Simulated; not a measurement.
# SiGeO (triplet): one geometry, many settings

What do other methods and options give for SiGeO (triplet) at this geometry, and how long do they take?

The runs use an electronic-structure code, Gaussian basis; the settings change from run to run.

20 further runs of the same task are left out: 13 that didn't finish, 7 set aside as unsound or not needed.

## (1) The system

The geometry is a PBE0/def2-TZVP stationary point (not a proven minimum) of the parent state, kept for this charge and spin. No spin-orbit coupling is included. The filled d shell of Ge may be among the frozen orbitals whatever the setting's name suggests; the logs give the count.

3 atoms, charge 0, spin multiplicity 3.

Atoms are counted from 1 here; the program's logs count them from 0.

Bond lengths: Ge1–Si2 2.341 Å, Si2–O3 1.517 Å. Angles: Ge1–Si2–O3 180.0°.

Geometry (Å):

```xyz
3
GeOSi
Ge    0.0000    0.0000    2.0662
Si    0.0000    0.0000   -0.2745
O     0.0000    0.0000   -1.7917
```

## (2) MRCISD+Q(relaxed)(2,3)/STO-3G

The input, in.yaml:

```yaml
crystal:
  periodic: [false, false, false]
  atoms:
    - {symbol: Ge, position_ang: [0.000000, 0.000000, 2.066200]}
    - {symbol: Si, position_ang: [0.000000, 0.000000, -0.274500]}
    - {symbol: O, position_ang: [0.000000, 0.000000, -1.791700]}
basis:
  gaussian: {orbitals: STO-3G}
magnetization: {spin_polarized: false, initial_magnetization: 2}
hamiltonian: {pseudopotentials: {relativity: none}}
correlation: {method: fic_mrcisd_q_relaxed, electrons: outside_noble_gas, active_space: {window: {electrons: 2, orbitals: 3}}}
```

Launch:

```console
$ dft run in.yaml --threads 1 --pin off --events-out ev --progress --plain --max-ram 2393MiB
```

What it wrote:

```text
Functional definition: HF
  name "HF"
  cite "Fock, Z. Phys. 61, 126 (1930) doi:10.1007/BF01340294"
  parent pbe
  exchange = exact_x
  correlation = 0
340 factors; integrals over basis functions are off by at most 2.9e-5 eV
mean field evaluation 1: about -65602.7790 eV, gradient 3.4e1 eV
mean field evaluation 2: about -65602.7967 eV, gradient 3.4e1 eV
mean field evaluation 4: about -65607.8611 eV, gradient 2.7e0 eV
mean field evaluation 8: about -65608.0186 eV, gradient 1.2e-1 eV
mean field evaluation 16: about -65603.2658 eV, gradient 7.4e0 eV
mean field evaluation 32: about -65607.9521 eV, gradient 2.4e0 eV
mean field -65608.01760645 eV, -2411.0501763254 hartree, gradient 5.6e-6 eV, S^2 2.000000; 2 other end points of the search recorded, 0 dependent functions left out
reference -65608.01760645 eV, -2411.0501763254 hartree; 28, 26 occupied and 4, 6 virtual orbitals, 340 factors
state -65608.01760645 eV, -2411.0501763254 hartree
contracted CI cycle   1: correlation 0.00000000 eV, 0.0000000000 hartree, residual 1.31e1 eV
contracted CI cycle   2: correlation -3.46552187 eV, -0.1273555798 hartree, residual 3.65e0 eV
contracted CI cycle   3: correlation -3.92903229 eV, -0.1443892736 hartree, residual 1.35e0 eV
contracted CI cycle   4: correlation -3.99474200 eV, -0.1468040608 hartree, residual 5.06e-1 eV
contracted CI cycle   5: correlation -4.00230741 eV, -0.1470820846 hartree, residual 1.93e-1 eV
contracted CI cycle   6: correlation -4.00358118 eV, -0.1471288947 hartree, residual 7.67e-2 eV
contracted CI cycle   7: correlation -4.00376916 eV, -0.1471358026 hartree, residual 2.90e-2 eV
contracted CI cycle   8: correlation -4.00379688 eV, -0.1471368215 hartree, residual 1.28e-2 eV
contracted CI cycle   9: correlation -4.00380206 eV, -0.1471370120 hartree, residual 4.25e-3 eV
contracted CI cycle  10: correlation -4.00380273 eV, -0.1471370363 hartree, residual 1.38e-3 eV
contracted CI cycle  11: correlation -4.00380279 eV, -0.1471370386 hartree, residual 6.00e-4 eV
state -65608.01760645 eV, -2411.0501763254 hartree; corrected -65612.55113782 eV, -2411.2167805305 hartree
WARN: 1 active orbitals are nearly empty or full. The corrections depend on them more than the energy does, and are more stable in an active space without them
Total energy: -65612.55113782 eV, -2411.2167805305 hartree
```

It took 1.5 s on 1 thread of Arm Neoverse V1, shared host.

From the report: 4 determinants; active occupations 1.00, 1.00, 0.00. The report marks this result as in doubt.

## (3) CCSD(T) on ROHF/STO-3G

The input, in.yaml:

```yaml
crystal:
  periodic: [false, false, false]
  atoms:
    - {symbol: Ge, position_ang: [0.000000, 0.000000, 2.066200]}
    - {symbol: Si, position_ang: [0.000000, 0.000000, -0.274500]}
    - {symbol: O, position_ang: [0.000000, 0.000000, -1.791700]}
basis:
  gaussian: {orbitals: STO-3G}
magnetization: {spin_polarized: false, initial_magnetization: 2}
hamiltonian: {pseudopotentials: {relativity: scalar}}
correlation: {method: ccsd_t, electrons: outside_noble_gas}
```

Launched as before.

What it wrote:

```text
Functional definition: HF
  name "HF"
  cite "Fock, Z. Phys. 61, 126 (1930) doi:10.1007/BF01340294"
  parent pbe
  exchange = exact_x
  correlation = 0
340 factors; integrals over basis functions are off by at most 2.9e-5 eV
mean field evaluation 1: about -66073.9495 eV, gradient 3.4e1 eV
mean field evaluation 2: about -66073.9672 eV, gradient 3.4e1 eV
mean field evaluation 4: about -66079.0225 eV, gradient 2.7e0 eV
mean field evaluation 8: about -66079.1760 eV, gradient 1.2e-1 eV
mean field evaluation 16: about -66079.1111 eV, gradient 2.3e0 eV
mean field evaluation 32: about -66072.2357 eV, gradient 1.4e-2 eV
mean field evaluation 64: about -66075.3551 eV, gradient 2.8e0 eV
mean field evaluation 96: about -66079.1646 eV, gradient 9.3e-1 eV
mean field evaluation 128: about -66072.2346 eV, gradient 1.9e-1 eV
mean field evaluation 160: about -66075.6134 eV, gradient 1.7e-2 eV
mean field evaluation 192: about -66073.1482 eV, gradient 4.7e-1 eV
mean field evaluation 224: about -66074.8180 eV, gradient 1.2e-1 eV
mean field evaluation 256: about -66075.7745 eV, gradient 3.7e-4 eV
mean field evaluation 288: about -66071.5494 eV, gradient 9.7e0 eV
mean field evaluation 320: about -66073.4179 eV, gradient 1.5e-2 eV
mean field evaluation 352: about -66075.3532 eV, gradient 4.1e-3 eV
mean field evaluation 384: about -66069.6164 eV, gradient 7.7e-1 eV
mean field evaluation 416: about -66072.9398 eV, gradient 3.3e0 eV
mean field evaluation 448: about -66075.8168 eV, gradient 1.1e0 eV
mean field evaluation 480: about -66072.1979 eV, gradient 1.6e0 eV
mean field evaluation 512: about -66075.3532 eV, gradient 2.6e-3 eV
mean field evaluation 544: about -66075.8372 eV, gradient 6.0e-1 eV
mean field evaluation 576: about -66074.8165 eV, gradient 4.4e-3 eV
mean field evaluation 608: about -66074.5601 eV, gradient 8.4e-3 eV
mean field evaluation 640: about -66074.5601 eV, gradient 2.5e-4 eV
mean field -66079.17501212 eV, -2428.3648916217 hartree, gradient 6.0e-6 eV, S^2 2.000000; 10 other end points of the search recorded, 0 dependent functions left out
mean field evaluation 672: about -66079.4438 eV, gradient 2.6e-3 eV
mean field evaluation 704: about -66078.7863 eV, gradient 1.8e0 eV
determinant -66079.17501212 eV, -2428.3648916217 hartree, with singles and doubles -66083.37841900 eV, -2428.5193639757 hartree
determinant -66075.83702562 eV, -2428.2422228805 hartree, with singles and doubles -66079.87169038 eV, -2428.3904940756 hartree
determinant -66075.77445139 eV, -2428.2399233201 hartree, with singles and doubles -66080.25013614 eV, -2428.4044017008 hartree
determinant -66072.23574707 eV, -2428.1098783348 hartree, with singles and doubles -66075.68375259 eV, -2428.2365902005 hartree
20 core orbitals not correlated, not the lowest: weight in the atoms' cores, before any rotation towards them, 0.842 or more for the frozen orbitals, at most 0.131 for the correlated occupied ones
reference -66079.17501212 eV, -2428.3648916217 hartree; 8, 6 occupied and 4, 6 virtual orbitals, 340 factors
second order -4.32188656 eV of doubles, -0.02354660 eV of singles
cycle   1  -4.19638486 eV  change    7.0e-3 eV  update   3.8e-3
cycle   2  -4.20206229 eV  change   -5.7e-3 eV  update   2.9e-3
cycle   3  -4.20022824 eV  change    1.8e-3 eV  update   2.1e-3
cycle   4  -4.20252925 eV  change   -2.3e-3 eV  update   5.9e-4
cycle   5  -4.20338654 eV  change   -8.6e-4 eV  update   3.1e-4
cycle   6  -4.20343616 eV  change   -5.0e-5 eV  update   1.0e-4
cycle   7  -4.20344648 eV  change   -1.0e-5 eV  update   3.5e-5
cycle   8  -4.20345084 eV  change   -4.4e-6 eV  update   2.0e-5
cycle   9  -4.20344518 eV  change    5.7e-6 eV  update   7.6e-6
perturbative correction -0.53528672 eV, -0.0196714241 hartree
Total energy: -66083.91374401 eV, -2428.5390368070 hartree
Relativity: scalar
```

It took 3.9 s on 1 thread of Arm Neoverse V1, shared host.

From the report: correlation -4.7387 eV; T1 0.041; largest double amplitude 0.11.

## (4) CASSCF(2,6)/cc-pVDZ

The input, in.yaml:

```yaml
crystal:
  periodic: [false, false, false]
  atoms:
    - {symbol: Ge, position_ang: [0.000000, 0.000000, 2.066200]}
    - {symbol: Si, position_ang: [0.000000, 0.000000, -0.274500]}
    - {symbol: O, position_ang: [0.000000, 0.000000, -1.791700]}
basis:
  gaussian: {orbitals: cc-pVDZ}
magnetization: {spin_polarized: false, initial_magnetization: 2}
correlation: {active_space: {window: {electrons: 2, orbitals: 6}, states: [{multiplicity: 3, weights: [1, 1]}]}}
```

Launched as before.

What it wrote:

```text
Functional definition: HF
  name "HF"
  cite "Fock, Z. Phys. 61, 126 (1930) doi:10.1007/BF01340294"
  parent pbe
  exchange = exact_x
  correlation = 0
1090 factors; integrals over basis functions are off by at most 1.8e-7 eV
mean field evaluation 1: about -66365.5350 eV, gradient 4.5e1 eV
mean field evaluation 2: about -66365.5414 eV, gradient 4.5e1 eV
mean field evaluation 4: about -66370.4756 eV, gradient 1.0e1 eV
mean field evaluation 8: about -66370.9807 eV, gradient 5.6e-1 eV
mean field evaluation 16: about -66367.5683 eV, gradient 5.4e-1 eV
mean field evaluation 32: about -66370.9858 eV, gradient 9.1e-2 eV
mean field -66370.98597348 eV, -2439.0887466554 hartree, gradient 2.9e-6 eV, S^2 2.000000; 0 other end points of the search recorded, 0 dependent functions left out
reference -66370.98597348 eV, -2439.0887466554 hartree; 28, 26 occupied and 31, 33 virtual orbitals, 1090 factors
state -66371.08017804 eV, -2439.0922086092 hartree
state -66367.85962032 eV, -2438.9738552957 hartree
Total energy: -66369.46989918 eV, -2439.0330319524 hartree
```

It took 6.5 s on 1 thread of Arm Neoverse V1, shared host.

From the report: 36 determinants; active occupations (of the averaged states) 0.99, 0.50, 0.49, 0.01, 0.01, 0.00.

## (5) CASSCF(2,7)/cc-pVDZ

The input, in.yaml:

```yaml
crystal:
  periodic: [false, false, false]
  atoms:
    - {symbol: Ge, position_ang: [0.000000, 0.000000, 2.066200]}
    - {symbol: Si, position_ang: [0.000000, 0.000000, -0.274500]}
    - {symbol: O, position_ang: [0.000000, 0.000000, -1.791700]}
basis:
  gaussian: {orbitals: cc-pVDZ, fitting: {mean_field: def2-universal-jkfit}, point_charges: [{charge: -0.50, position_ang: [4.705, 0.960, 0.597]}]}
magnetization: {spin_polarized: false, initial_magnetization: 2}
correlation: {active_space: {window: {electrons: 2, orbitals: 7}, states: [{multiplicity: 3, weights: [0.5, 0.5]}]}}
output: {forces: true}
```

The command is unchanged.

What it wrote:

```text
Functional definition: HF
  name "HF"
  cite "Fock, Z. Phys. 61, 126 (1930) doi:10.1007/BF01340294"
  parent pbe
  exchange = exact_x
  correlation = 0
471 factors; integrals over basis functions are off by at most 9.0e-2 eV
mean field evaluation 1: about -66365.6339 eV, gradient 4.5e1 eV
mean field evaluation 2: about -66351.6310 eV, gradient 7.9e1 eV
mean field evaluation 4: about -66371.0464 eV, gradient 2.3e0 eV
mean field evaluation 8: about -66371.0751 eV, gradient 2.8e-4 eV
mean field evaluation 16: about -66351.6316 eV, gradient 7.9e1 eV
mean field -66371.07505194 eV, -2439.0920202281 hartree, gradient 2.5e-6 eV, S^2 2.000000; 0 other end points of the search recorded, 0 dependent functions left out
reference -66371.07505194 eV, -2439.0920202281 hartree; 28, 26 occupied and 31, 33 virtual orbitals, 471 factors
state -66371.17145819 eV, -2439.0955630927 hartree
state -66368.04356102 eV, -2438.9806149918 hartree
the calculation of the forces begins
Total energy: -66369.60750961 eV, -2439.0380890423 hartree
Atom 0 at     0.000000     0.000000     2.066200 Å, force     0.096538     0.019697     2.731529 eV/Å
Atom 1 at     0.000000     0.000000    -0.274500 Å, force    -0.027779    -0.005668    -3.066277 eV/Å
Atom 2 at     0.000000     0.000000    -1.791700 Å, force     0.008816     0.001799     0.303932 eV/Å
Dipole moment:     0.106445     0.021719     0.718369 e Å
```

Wall time 7 s (1 thread of Arm Neoverse V1, shared host).

From the report: 49 determinants; active occupations (of the averaged states) 0.99, 0.50, 0.49, 0.01, 0.01, 0.00, 0.00.

## (6) BCCD on UHF/cc-pVDZ

The input, in.yaml:

```yaml
crystal:
  periodic: [false, false, false]
  atoms:
    - {symbol: Ge, position_ang: [0.000000, 0.000000, 2.066200]}
    - {symbol: Si, position_ang: [0.000000, 0.000000, -0.274500]}
    - {symbol: O, position_ang: [0.000000, 0.000000, -1.791700]}
basis:
  gaussian: {orbitals: cc-pVDZ}
magnetization: {spin_polarized: true, initial_magnetization: 2}
correlation: {method: bccd, electrons: outside_noble_gas}
scf: {lower_state_search: light}
```

Same command.

What it wrote:

```text
Functional definition: HF
  name "HF"
  cite "Fock, Z. Phys. 61, 126 (1930) doi:10.1007/BF01340294"
  parent pbe
  exchange = exact_x
  correlation = 0
643 factors; integrals over basis functions are off by at most 6.4e-4 eV
mean field evaluation 1: about -66365.7128 eV, gradient 3.2e1 eV
mean field evaluation 2: about -66365.7190 eV, gradient 3.2e1 eV
mean field evaluation 4: about -66370.9640 eV, gradient 3.0e0 eV
mean field evaluation 8: about -66371.0995 eV, gradient 2.2e-1 eV
mean field evaluation 16: about -66363.5874 eV, gradient 4.2e1 eV
mean field evaluation 32: about -66367.1783 eV, gradient 6.0e0 eV
mean field evaluation 64: about -66366.4411 eV, gradient 2.0e-1 eV
mean field evaluation 96: about -66364.3807 eV, gradient 5.8e0 eV
mean field evaluation 128: about -66367.5895 eV, gradient 3.6e0 eV
mean field evaluation 160: about -66367.8937 eV, gradient 1.5e-1 eV
mean field evaluation 192: about -66367.6983 eV, gradient 2.8e0 eV
mean field -66371.10156437 eV, -2439.0929945422 hartree, gradient 3.0e-6 eV, S^2 2.026522; 4 other end points of the search recorded, 0 dependent functions left out
determinant -66371.10156437 eV, -2439.0929945422 hartree, with singles and doubles -66380.50114921 eV, -2439.4384229138 hartree
determinant -66368.13509049 eV, -2438.9839786379 hartree, with singles and doubles -66377.55356143 eV, -2439.3301010608 hartree
determinant -66367.89435843 eV, -2438.9751318979 hartree, with singles and doubles -66377.31059997 eV, -2439.3211723919 hartree
20 core orbitals not correlated: weight in the atoms' cores, before any rotation towards them, 1.000 or more for the frozen orbitals, at most 0.000 for the correlated occupied ones
reference -66371.10156437 eV, -2439.0929945422 hartree; 8, 6 occupied and 31, 33 virtual orbitals, 643 factors
second order -8.96751144 eV of doubles, -0.00000000 eV of singles
cycle   1  -9.30904034 eV  change    9.1e-2 eV  update   3.2e-2
cycle   2  -9.33144463 eV  change   -2.2e-2 eV  update   1.4e-2
cycle   3  -9.33920833 eV  change   -7.8e-3 eV  update   4.3e-3
cycle   4  -9.33415753 eV  change    5.1e-3 eV  update   1.6e-3
cycle   5  -9.33481068 eV  change   -6.5e-4 eV  update   9.1e-4
cycle   6  -9.33523686 eV  change   -4.3e-4 eV  update   4.6e-4
cycle   7  -9.33509385 eV  change    1.4e-4 eV  update   2.2e-4
cycle   8  -9.33503629 eV  change    5.8e-5 eV  update   8.0e-5
cycle   9  -9.33502859 eV  change    7.7e-6 eV  update   3.4e-5
cycle  10  -9.33503272 eV  change   -4.1e-6 eV  update   1.4e-5
Total energy: -66380.43659709 eV, -2439.4360506670 hartree
```

Run time: 10 s. Hardware: 1 thread of Arm Neoverse V1, shared host.

From the report: ⟨S²⟩ of the determinant 2.027 (pure triplet: 2.00); correlation -9.3350 eV; largest double amplitude 0.06.

## (7) NEVPT2(2,7)/cc-pVDZ

The input, in.yaml:

```yaml
crystal:
  periodic: [false, false, false]
  atoms:
    - {symbol: Ge, position_ang: [0.000000, 0.000000, 2.066200]}
    - {symbol: Si, position_ang: [0.000000, 0.000000, -0.274500]}
    - {symbol: O, position_ang: [0.000000, 0.000000, -1.791700]}
basis:
  gaussian: {orbitals: cc-pVDZ}
magnetization: {spin_polarized: false, initial_magnetization: 2}
correlation: {method: sc_nevpt2, electrons: outside_noble_gas, active_space: {window: {electrons: 2, orbitals: 7}}}
```

The command is unchanged.

What it wrote:

```text
Functional definition: HF
  name "HF"
  cite "Fock, Z. Phys. 61, 126 (1930) doi:10.1007/BF01340294"
  parent pbe
  exchange = exact_x
  correlation = 0
643 factors; integrals over basis functions are off by at most 6.4e-4 eV
mean field evaluation 1: about -66365.5352 eV, gradient 4.5e1 eV
mean field evaluation 2: about -66365.5412 eV, gradient 4.5e1 eV
mean field evaluation 4: about -66370.4749 eV, gradient 1.0e1 eV
mean field evaluation 8: about -66370.9806 eV, gradient 5.6e-1 eV
mean field evaluation 16: about -66367.5681 eV, gradient 5.4e-1 eV
mean field evaluation 32: about -66370.9856 eV, gradient 9.2e-2 eV
mean field -66370.98583815 eV, -2439.0887416822 hartree, gradient 3.8e-6 eV, S^2 2.000000; 0 other end points of the search recorded, 0 dependent functions left out
reference -66370.98583815 eV, -2439.0887416822 hartree; 28, 26 occupied and 31, 33 virtual orbitals, 643 factors
state -66371.16350159 eV, -2439.0952706930 hartree
state -66371.16350159 eV, -2439.0952706930 hartree; corrected -66379.92224753 eV, -2439.4171486692 hartree
WARN: 1 active orbitals are nearly empty or full. The corrections depend on them more than the energy does, and are more stable in an active space without them
Total energy: -66379.92224753 eV, -2439.4171486692 hartree
```

It took 6.5 s on 1 thread of Arm Neoverse V1, shared host.

From the report: 12 determinants; active occupations 0.99, 0.99, 0.01, 0.01, 0.00, 0.00, 0.00. The report marks this result as in doubt.

## (8) BCCD on UHF/STO-3G

The input, in.yaml:

```yaml
crystal:
  periodic: [false, false, false]
  atoms:
    - {symbol: Ge, position_ang: [0.000000, 0.000000, 2.066200]}
    - {symbol: Si, position_ang: [0.000000, 0.000000, -0.274500]}
    - {symbol: O, position_ang: [0.000000, 0.000000, -1.791700]}
basis:
  gaussian: {orbitals: STO-3G}
magnetization: {spin_polarized: true, initial_magnetization: 2}
correlation: {method: bccd, electrons: outside_noble_gas}
scf: {omitted_lower_state_checks: [cluster_reference]}
output: {forces: true}
```

The command is unchanged.

What it wrote:

```text
Functional definition: HF
  name "HF"
  cite "Fock, Z. Phys. 61, 126 (1930) doi:10.1007/BF01340294"
  parent pbe
  exchange = exact_x
  correlation = 0
these checks for a lower state are left out or cut short: cluster_reference
340 factors; integrals over basis functions are off by at most 2.9e-5 eV
mean field evaluation 1: about -65603.1851 eV, gradient 2.3e1 eV
mean field evaluation 2: about -65603.2033 eV, gradient 2.3e1 eV
mean field evaluation 4: about -65607.9785 eV, gradient 2.6e0 eV
mean field evaluation 8: about -65608.1874 eV, gradient 5.8e-1 eV
mean field evaluation 16: about -65608.2478 eV, gradient 2.2e-2 eV
mean field evaluation 32: about -65608.2873 eV, gradient 1.6e-4 eV
mean field evaluation 64: about -65608.2785 eV, gradient 3.1e-1 eV
mean field evaluation 96: about -65608.2760 eV, gradient 7.3e-1 eV
mean field evaluation 128: about -65608.2873 eV, gradient 1.2e-6 eV
mean field -65608.28731664 eV, -2411.0600879922 hartree, gradient 1.2e-6 eV, S^2 2.373300; 10 other end points of the search recorded, 0 dependent functions left out
20 core orbitals not correlated, not the lowest: weight in the atoms' cores, before any rotation towards them, 0.811 or more for the frozen orbitals, at most 0.189 for the correlated occupied ones
reference -65608.28731664 eV, -2411.0600879922 hartree; 8, 6 occupied and 4, 6 virtual orbitals, 340 factors
second order -2.92296014 eV of doubles, -0.00000000 eV of singles
cycle   1  -3.15027390 eV  change   -2.3e-1 eV  update   1.5e-1
cycle   2  -3.62151543 eV  change   -4.7e-1 eV  update   9.7e-2
cycle   3  -4.02917292 eV  change   -4.1e-1 eV  update   7.5e-2
cycle   4  -3.81685929 eV  change    2.1e-1 eV  update   3.9e-2
cycle   5  -3.85855544 eV  change   -4.2e-2 eV  update   2.4e-2
cycle   6  -3.86869658 eV  change   -1.0e-2 eV  update   1.1e-2
cycle   7  -3.84417874 eV  change    2.5e-2 eV  update   6.8e-3
cycle   8  -3.84460590 eV  change   -4.3e-4 eV  update   3.0e-3
cycle   9  -3.84467360 eV  change   -6.8e-5 eV  update   1.9e-3
cycle  10  -3.84260493 eV  change    2.1e-3 eV  update   9.9e-4
cycle  11  -3.84252358 eV  change    8.1e-5 eV  update   5.3e-4
cycle  12  -3.84230453 eV  change    2.2e-4 eV  update   2.7e-4
cycle  13  -3.84208586 eV  change    2.2e-4 eV  update   1.6e-4
cycle  14  -3.84224872 eV  change   -1.6e-4 eV  update   6.9e-5
cycle  15  -3.84215883 eV  change    9.0e-5 eV  update   4.3e-5
cycle  16  -3.84214756 eV  change    1.1e-5 eV  update   1.8e-5
cycle  17  -3.84215232 eV  change   -4.8e-6 eV  update   9.5e-6
cycle  18  -3.84214533 eV  change    7.0e-6 eV  update   5.3e-6
cycle  19  -3.84213868 eV  change    6.7e-6 eV  update   2.5e-6
cycle  20  -3.84213961 eV  change   -9.4e-7 eV  update   9.5e-7
cycle  21  -3.84213898 eV  change    6.3e-7 eV  update   4.8e-7
WARN: the results are in doubt because among natural orbitals full CI differs from the method by -0.594 eV
the calculation of the forces begins
Total energy: -65612.12945563 eV, -2411.2012839956 hartree
Atom 0 at     0.000000     0.000000     2.066200 Å, force     0.000000    -0.000000    -0.600178 eV/Å
Atom 1 at     0.000000     0.000000    -0.274500 Å, force    -0.000000    -0.000000     1.619620 eV/Å
Atom 2 at     0.000000     0.000000    -1.791700 Å, force     0.000000     0.000000    -1.019442 eV/Å
Dipole moment:     0.000000    -0.000000    -0.267500 e Å
In doubt: among natural orbitals full CI differs from the method by -0.594 eV
Checks for a lower state left out: cluster_reference
```

It took 2.3 s on 1 thread of Arm Neoverse V1, shared host.

From the report: ⟨S²⟩ of the determinant 2.373 (pure triplet: 2.00); correlation -3.8421 eV; largest double amplitude 0.10. The program marks this result as in doubt; its last lines say why.

(Part 1 of 2 ends here.)
